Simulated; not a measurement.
**The first electron to leave Db⁹⁺**

Db⁹⁺ stands in [Hg] 5f11 6p5. From which sub-shell is an electron easiest to take? Each removal is a run of its own. The parent's configuration is the lowest that an earlier search found at this level.

Program: a radial shooting solver on a logarithmic mesh, Libxc functionals. Level of theory: scalar-relativistic Kohn-Sham, BLYP, spin-polarised, spherical densities, finite nucleus; open shells are filled with parallel spins first. These are calculated values, not measurements, unless marked.

3 further runs of the same task are left out: 3 set aside as unsound or not needed.

## (1) Starting point

* element: dubnium (Z = 105)
* charge: +9
* electrons: 96
* configuration: [Hg] 5f11 6p5
* nuclear rms radius: 5.9599 fm

Outer shells as boxes (Hund's rule):

Db⁹⁺
```
[Hg] core
5f [↑↓][↑↓][↑↓][↑↓][↑ ][↑ ][↑ ]
6p [↑↓][↑↓][↑ ]
```

In the logs a row gives level, spin channel, occupation and eigenvalue; Etot, Ekin, Encl (electron-nucleus), Eh (Hartree) and Exc are energies, all in hartree; err is the last residual, it the number of iterations.

## (2) The parent, Db⁹⁺

The parent was computed earlier with the same settings: E = -39427.750370 hartree. Its outer levels (eV):

```csv
level,occupation,energy (eV)
5d up,5,-323.93
5d down,5,-321.31
6s up,1,-215.88
6s down,1,-213.31
5f up,7,-161.65
6p up,3,-160.99
5f down,4,-158.93
6p down,2,-158.78
```

## (3) Remove 6p: [Hg] 5f11 6p4

The run's settings:

```text
Z 105
configuration [Hg] 5f11 6p4
relativity scalar-relativistic
functional b88,lyp
spin polarised
nucleus finite rms 5.9599 fm
c 137.035999084
```

Log:

```text
1s      1   1.0000       -5946.32812290
2s      1   1.0000       -1178.53052627
2p      1   3.0000        -925.09768781
3s      1   1.0000        -314.32126463
3p      1   3.0000        -245.95739118
3d      1   5.0000        -198.52580954
4s      1   1.0000         -90.61718795
4p      1   3.0000         -68.41443050
4d      1   5.0000         -50.33798267
4f      1   7.0000         -32.67232105
5s      1   1.0000         -26.32475580
5p      1   3.0000         -19.05600580
5d      1   5.0000         -12.64762376
5f      1   7.0000          -6.67010158
6s      1   1.0000          -8.63981072
6p      1   3.0000          -6.58373453
1s      2   1.0000       -5946.32212313
2s      2   1.0000       -1178.52635082
2p      2   3.0000        -925.09195408
3s      2   1.0000        -314.29368316
3p      2   3.0000        -245.92748484
3d      2   5.0000        -198.50114679
4s      2   1.0000         -90.59629518
4p      2   3.0000         -68.39618364
4d      2   5.0000         -50.31762231
4f      2   7.0000         -32.64358114
5s      2   1.0000         -26.24563396
5p      2   3.0000         -18.96209069
5d      2   5.0000         -12.54272837
5f      2   4.0000          -6.55207330
6s      2   1.0000          -8.50954819
6p      2   1.0000          -6.45996575
Etot -39421.60967417751
Ekin 49626.21045285841
Encl -102203.84366617084
Eh 13754.45366662335
Exc -598.4301274884332
err 1.3694812064827732e-08
it 14
```

E − E(parent) = 167.10 eV.

## (4) Remove 5f: [Hg] 5f10 6p5

Changes since step 3:

```diff
@@ -1,3 +1,3 @@
 Z 105
-configuration [Hg] 5f11 6p4
+configuration [Hg] 5f10 6p5
 relativity scalar-relativistic
```

Log:

```text
1s      1   1.0000       -5946.51939749
2s      1   1.0000       -1178.75444209
2p      1   3.0000        -925.32069099
3s      1   1.0000        -314.57936067
3p      1   3.0000        -246.21582849
3d      1   5.0000        -198.78326417
4s      1   1.0000         -90.86356824
4p      1   3.0000         -68.65790746
4d      1   5.0000         -50.58134961
4f      1   7.0000         -32.92131587
5s      1   1.0000         -26.55862396
5p      1   3.0000         -19.27905140
5d      1   5.0000         -12.85258444
5f      1   7.0000          -6.83676392
6s      1   1.0000          -8.74038528
6p      1   3.0000          -6.64893527
1s      2   1.0000       -5946.51639527
2s      2   1.0000       -1178.75148796
2p      2   3.0000        -925.31683709
3s      2   1.0000        -314.54454916
3p      2   3.0000        -246.17797248
3d      2   5.0000        -198.75252026
4s      2   1.0000         -90.83972885
4p      2   3.0000         -68.63779392
4d      2   5.0000         -50.55863960
4f      2   7.0000         -32.88692272
5s      2   1.0000         -26.46003198
5p      2   3.0000         -19.15967988
5d      2   5.0000         -12.72219793
5f      2   3.0000          -6.70362756
6s      2   1.0000          -8.62118743
6p      2   2.0000          -6.54966145
Etot -39421.480255959694
Ekin 49627.04115272427
Encl -102184.37972876232
Eh 13733.867661486966
Exc -598.0093414086081
err 1.4517115658514813e-08
it 14
```

E − E(parent) = 170.62 eV.

## (5) Remove 6s: [Xe] 4f14 5d10 5f11 6s1 6p5

The run's settings:

```text
Z 105
configuration [Xe] 4f14 5d10 5f11 6s1 6p5
relativity scalar-relativistic
functional b88,lyp
spin polarised
nucleus finite rms 5.9599 fm
c 137.035999084
```

Log:

```text
1s      1   1.0000       -5946.42462035
2s      1   1.0000       -1178.62173882
2p      1   3.0000        -925.18773066
3s      1   1.0000        -314.41102323
3p      1   3.0000        -246.04694462
3d      1   5.0000        -198.61541451
4s      1   1.0000         -90.70741972
4p      1   3.0000         -68.50458126
4d      1   5.0000         -50.42808432
4f      1   7.0000         -32.76229414
5s      1   1.0000         -26.41225877
5p      1   3.0000         -19.14260937
5d      1   5.0000         -12.73193993
5f      1   7.0000          -6.74508191
6s      1   1.0000          -8.69691607
6p      1   3.0000          -6.62348316
1s      2   1.0000       -5946.41635387
2s      2   1.0000       -1178.61621385
2p      2   3.0000        -925.18158921
3s      2   1.0000        -314.38229399
3p      2   3.0000        -246.01600083
3d      2   5.0000        -198.58971403
4s      2   1.0000         -90.68512416
4p      2   3.0000         -68.48457359
4d      2   5.0000         -50.40569015
4f      2   7.0000         -32.73155019
5s      2   1.0000         -26.33124609
5p      2   3.0000         -19.04515692
5d      2   5.0000         -12.62048817
5f      2   4.0000          -6.61986631
6s      2   0.0000          -8.56195797
6p      2   2.0000          -6.50604235
Etot -39419.55799815804
Ekin 49622.07442582585
Encl -102189.84088490959
Eh 13746.473431956754
Exc -598.2649710310484
err 1.5910023749300677e-08
it 14
```

E − E(parent) = 222.93 eV.

## (6) Remove 5d: [Xe] 4f14 5d9 5f11 6s2 6p5

The run's settings:

```text
Z 105
configuration [Xe] 4f14 5d9 5f11 6s2 6p5
relativity scalar-relativistic
functional b88,lyp
spin polarised
nucleus finite rms 5.9599 fm
c 137.035999084
```

Log:

```text
1s      1   1.0000       -5946.73968343
2s      1   1.0000       -1178.96422657
2p      1   3.0000        -925.53065964
3s      1   1.0000        -314.71780061
3p      1   3.0000        -246.35216795
3d      1   5.0000        -198.92741388
4s      1   1.0000         -90.99378112
4p      1   3.0000         -68.78665522
4d      1   5.0000         -50.71013185
4f      1   7.0000         -33.04385342
5s      1   1.0000         -26.66065557
5p      1   3.0000         -19.36807834
5d      1   5.0000         -12.92726099
5f      1   7.0000          -6.88927295
6s      1   1.0000          -8.76375825
6p      1   3.0000          -6.66320544
1s      2   1.0000       -5946.73637664
2s      2   1.0000       -1178.95035463
2p      2   3.0000        -925.51685651
3s      2   1.0000        -314.68549335
3p      2   3.0000        -246.31723690
3d      2   5.0000        -198.89462491
4s      2   1.0000         -90.96420524
4p      2   3.0000         -68.76124063
4d      2   5.0000         -50.68112246
4f      2   7.0000         -33.00575879
5s      2   1.0000         -26.54737767
5p      2   3.0000         -19.23508234
5d      2   4.0000         -12.78752608
5f      2   4.0000          -6.75442900
6s      2   1.0000          -8.65412859
6p      2   2.0000          -6.57264680
Etot -39415.470600504945
Ekin 49620.68703245939
Encl -102161.60621168846
Eh 13723.183219214401
Exc -597.7346404902785
err 1.4096596814639556e-08
it 14
```

E − E(parent) = 334.15 eV.

## (7) Results

```csv
case,final configuration,Δ-SCF (eV),−ε of the level emptied (eV)
remove 6p,[Hg] 5f11 6p4,167.10,158.78
remove 5f,[Hg] 5f10 6p5,170.62,158.93
remove 6s,[Xe] 4f14 5d10 5f11 6s1 6p5,222.93,213.31
remove 5d,[Xe] 4f14 5d9 5f11 6s2 6p5,334.15,321.31
```

**Reading.** The 6p electron leaves first, at 167.10 eV; the next cheapest, 5f, costs 170.62 eV. 6p is also the highest occupied level of the parent. NIST lists 172 eV (theoretical); its ground configuration differs from the one found lowest here for the parent and the ion. Open shells are spherical and high-spin; term and fine-structure splittings are not resolved. Spin-orbit splitting is averaged out at the scalar-relativistic level.

Timing: 5 timed runs behind this needed 0.31 to 0.32 s of wall time each (median 0.31 s), on one thread (processor not recorded).
